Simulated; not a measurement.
# C2H3BF3N: trial inputs and their diagnosis

3 inputs were typed for C2H3BF3N. Each is run as it stands; the log then has to tell whether the result can be used.

Program: an electronic-structure code, Gaussian basis. Level of theory: the settings change from run to run. These are calculated values, not measurements.

## (1) The relaxed structure

An earlier PBE0-D4 in a triple-zeta def2 set relaxation fixed the geometry.

SMILES `CC#[N+][B-](F)(F)F`, 10 atoms, charge 0, spin multiplicity 1.

Atoms are counted from 1 here; the program's logs count them from 0.

Bond lengths: C1–C2 1.442 Å, C1–H8 1.091 Å, C1–H9 1.091 Å, C1–H10 1.091 Å, C2–N3 1.140 Å, N3–B4 1.764 Å, B4–F5 1.352 Å, B4–F6 1.352 Å, B4–F7 1.352 Å. Angles: C2–C1–H8 109.6°, C2–C1–H9 109.6°, C2–C1–H10 109.6°, H8–C1–H9 109.4°, H8–C1–H10 109.4°, H9–C1–H10 109.4°, C1–C2–N3 180.0°, C2–N3–B4 179.9°, N3–B4–F5 102.1°, N3–B4–F6 102.1°, N3–B4–F7 102.1°, F5–B4–F6 115.7°, F5–B4–F7 115.7°, F6–B4–F7 115.7°.

## (2) Input 1

in.yaml

```yaml
crystal:
  periodic: [false, false, false]
  atoms:
    - {symbol: C, position_ang: [0.900592, -1.621900, 1.522111]}
    - {symbol: C, position_ang: [0.284942, -0.832415, 0.248865]}
    - {symbol: N, position_ang: [0.103460, 0.160410, -0.289602]}
    - {symbol: B, position_ang: [-0.974276, 1.423883, -1.553141]}
    - {symbol: F, position_ang: [0.113106, 1.716001, -1.928699]}
    - {symbol: F, position_ang: [-1.467152, 2.189122, -0.958481]}
    - {symbol: F, position_ang: [-1.976400, 0.754069, -2.089333]}
    - {symbol: H, position_ang: [1.619505, -1.452463, 1.229831]}
    - {symbol: H, position_ang: [0.589009, -1.471268, 2.170029]}
    - {symbol: H, position_ang: [0.349853, -2.597056, 1.195693]}
basis:
  gaussian: {orbitals: ANO-RCC-VTZP}
magnetization: {spin_polarized: true, initial_magnetization: 2}
hamiltonian: {xc: {name: HF}}
correlation: {method: mp2, frozen_orbitals: {C: 9}}
output: {forces: true}
```

Command:

```
> dft run in.yaml --threads 4 --pin off --events-out ev --progress --plain --max-ram 10444MiB
```

What it wrote:

```text
Functional definition: HF
  name "HF"
  cite "Fock, Z. Phys. 61, 126 (1930) doi:10.1007/BF01340294"
  parent pbe
  exchange = exact_x
  correlation = 0
Error: "frozen_orbitals" has no count for N
```

It took 0.05 s on 4 threads of AMD EPYC 9R45, shared host.

Diagnosis: Refused before any calculation. Frozen orbitals are typed for one element alone, and the program wants a count for each. It also asks for charge 0 and multiplicity 3, another species or state than the molecule above. Its coordinates are also moved off the relaxed structure. Fix: leave frozen_orbitals out, or give every element a count that its core really has, and set charge and spin to those of the species named.

## (3) Input 2

in.yaml

```yaml
crystal:
  periodic: [false, false, false]
  atoms:
    - {symbol: C, position_ang: [0.844239, -1.415806, 1.337858]}
    - {symbol: C, position_ang: [0.274717, -0.455040, 0.425777]}
    - {symbol: N, position_ang: [-0.175594, 0.304599, -0.295299]}
    - {symbol: B, position_ang: [-0.872772, 1.481862, -1.409374]}
    - {symbol: F, position_ang: [0.220018, 1.933051, -2.064255]}
    - {symbol: F, position_ang: [-1.454909, 2.360797, -0.563628]}
    - {symbol: F, position_ang: [-1.718564, 0.717712, -2.135550]}
    - {symbol: H, position_ang: [1.927690, -1.440844, 1.213070]}
    - {symbol: H, position_ang: [0.604859, -1.132513, 2.363779]}
    - {symbol: H, position_ang: [0.433415, -2.404917, 1.130620]}
basis:
  gaussian: {orbitals: cc-pVDZ, nuclear_model: gaussian}
magnetization: {spin_polarized: true, initial_magnetization: 4}
hamiltonian: {xc: {name: CAM-B3LYP}, dispersion: d3bjatm}
accuracy: high
output: {forces: true}
```

The command is unchanged.

What it wrote, cut to the lines that bear on the results:

```text
Functional definition: CAM-B3LYP
  name "CAM-B3LYP"
  cite "Yanai, Tew & Handy, Chem. Phys. Lett. 393, 51 (2004) doi:10.1016/j.cplett.2004.06.011"
  cite "Iikura, Tsuneda, Yanai & Hirao, J. Chem. Phys. 115, 3540 (2001) doi:10.1063/1.1383587"
  cite "Becke, Phys. Rev. A 38, 3098 (1988) doi:10.1103/PhysRevA.38.3098"
  cite "Lee, Yang & Parr, Phys. Rev. B 37, 785 (1988) doi:10.1103/PhysRevB.37.785"
  cite "Vosko, Wilk & Nusair, Can. J. Phys. 58, 1200 (1980) doi:10.1139/p80-159"
[...]
  # Exact exchange under (alpha + beta erf(omega r))/r, Becke's under what is left of 1/r.
[...]
2563 factors; integrals over basis functions are off by at most 3.3e-9 eV
480 factors; integrals over basis functions are off by at most 2.0e-9 eV
[...]
mean field -12426.95195678 eV, -456.6820611211 hartree, gradient 7.0e-8 eV, S^2 6.018756; 0 other end points of the search recorded, 0 dependent functions left out
[...]
Atom 0 at     0.844239    -1.415806     1.337858 Å, force    -1.023712     1.727222    -1.638018 eV/Å
Atom 1 at     0.274717    -0.455040     0.425777 Å, force    13.635117   -23.000862    21.833001 eV/Å
Atom 2 at    -0.175594     0.304599    -0.295299 Å, force   -13.619315    22.973612   -21.809839 eV/Å
Atom 3 at    -0.872772     1.481862    -1.409374 Å, force     0.075147    -0.127125     0.120801 eV/Å
Atom 4 at     0.220018     1.933051    -2.064255 Å, force     0.303376     0.005288    -0.056419 eV/Å
Atom 5 at    -1.454909     2.360797    -0.563628 Å, force    -0.074519     0.102446     0.282213 eV/Å
Atom 6 at    -1.718564     0.717712    -2.135550 Å, force    -0.133158    -0.268449    -0.072218 eV/Å
Atom 7 at     1.927690    -1.440844     1.213070 Å, force     0.874067    -0.332084     0.221123 eV/Å
Atom 8 at     0.604859    -1.132513     2.363779 Å, force     0.035965    -0.137050     0.950572 eV/Å
Atom 9 at     0.433415    -2.404917     1.130620 Å, force    -0.072967    -0.942998     0.168785 eV/Å
Dipole moment:     0.462493    -0.780654     0.739677 e Å
```

Run time: 3 s. Hardware: 4 threads of AMD EPYC 9R45, shared host; peak memory 0.82 GiB.

Diagnosis: The run converged, but a converged run isn't a right one. The spin is set far too high for this molecule. It asks for 4 unpaired electrons; the ground state has 0. Its energy belongs to an excited spin state, not the ground state. To mend it, set initial_magnetization back to that of the ground state.

## (4) Input 3

in.yaml

```yaml
crystal:
  periodic: [false, false, false]
  atoms:
    - {symbol: C, position_ang: [1.595381, -2.675486, 2.528185]}
    - {symbol: C, position_ang: [0.519139, -0.859901, 0.804603]}
    - {symbol: N, position_ang: [-0.331826, 0.575609, -0.558035]}
    - {symbol: B, position_ang: [-1.649300, 2.800315, -2.663332]}
    - {symbol: F, position_ang: [0.415774, 3.652938, -3.900879]}
    - {symbol: F, position_ang: [-2.749381, 4.461261, -1.065103]}
    - {symbol: F, position_ang: [-3.247616, 1.356279, -4.035605]}
    - {symbol: H, position_ang: [3.642808, -2.722801, 2.292372]}
    - {symbol: H, position_ang: [1.143019, -2.140140, 4.466896]}
    - {symbol: H, position_ang: [0.819036, -4.544636, 2.136563]}
basis:
  gaussian: {orbitals: STO-3G}
hamiltonian: {xc: {name: B3LYP5}}
scf: {lower_state_search: light}
```

Launched as before.

What it wrote, cut to the lines that bear on the results:

```text
Functional definition: B3LYP5
  name "B3LYP5"
  cite "Stephens, Devlin, Chabalowski & Frisch, J. Phys. Chem. 98, 11623 (1994) doi:10.1021/j100096a001"
  cite "Becke, Phys. Rev. A 38, 3098 (1988) doi:10.1103/PhysRevA.38.3098"
  cite "Lee, Yang & Parr, Phys. Rev. B 37, 785 (1988) doi:10.1103/PhysRevB.37.785"
  cite "Vosko, Wilk & Nusair, Can. J. Phys. 58, 1200 (1980) doi:10.1139/p80-159"
[...]
490 factors; integrals over basis functions are off by at most 4.1e-5 eV
[...]
mean field -12213.23722063 eV, -448.8281894288 hartree, gradient 8.2e-6 eV, S^2 0.000000; 8 other end points of the search recorded, 0 dependent functions left out
reference -12213.23747919 eV, -448.8281989307 hartree; 27, 27 occupied and 11, 11 virtual orbitals, 490 factors
Total energy: -12213.23747919 eV, -448.8281989307 hartree
```

It took 1.8 s on 4 threads of AMD EPYC 9R45, shared host.

What is wrong: It ended without an error, which proves nothing about the input. The coordinates are in bohr but typed as ångström. The shortest distance is 2.06 Å (C1–H10), against 1.09 Å in the relaxed molecule. Its energy is no property of the relaxed molecule. Cure: take the coordinates from the file in ångström.

## (5) How the tries ended

```csv
input,level,ended,cause,time
1,MP2/ANO-RCC-VTZP,refused,"frozen orbitals are typed for one element alone, and the program wants a count for each",0.05 s
2,CAM-B3LYP/cc-pVDZ,converged,the spin is set far too high for this molecule,3 s
3,B3LYP5/STO-3G,converged,the coordinates are in bohr but typed as ångström,1.8 s
```

**Reading.** 1 refused, 2 converged. A refusal costs next to no computing time. The dangerous case is the input that converges on a wrong geometry, charge, spin, basis or grid: often only a look at the input shows it.
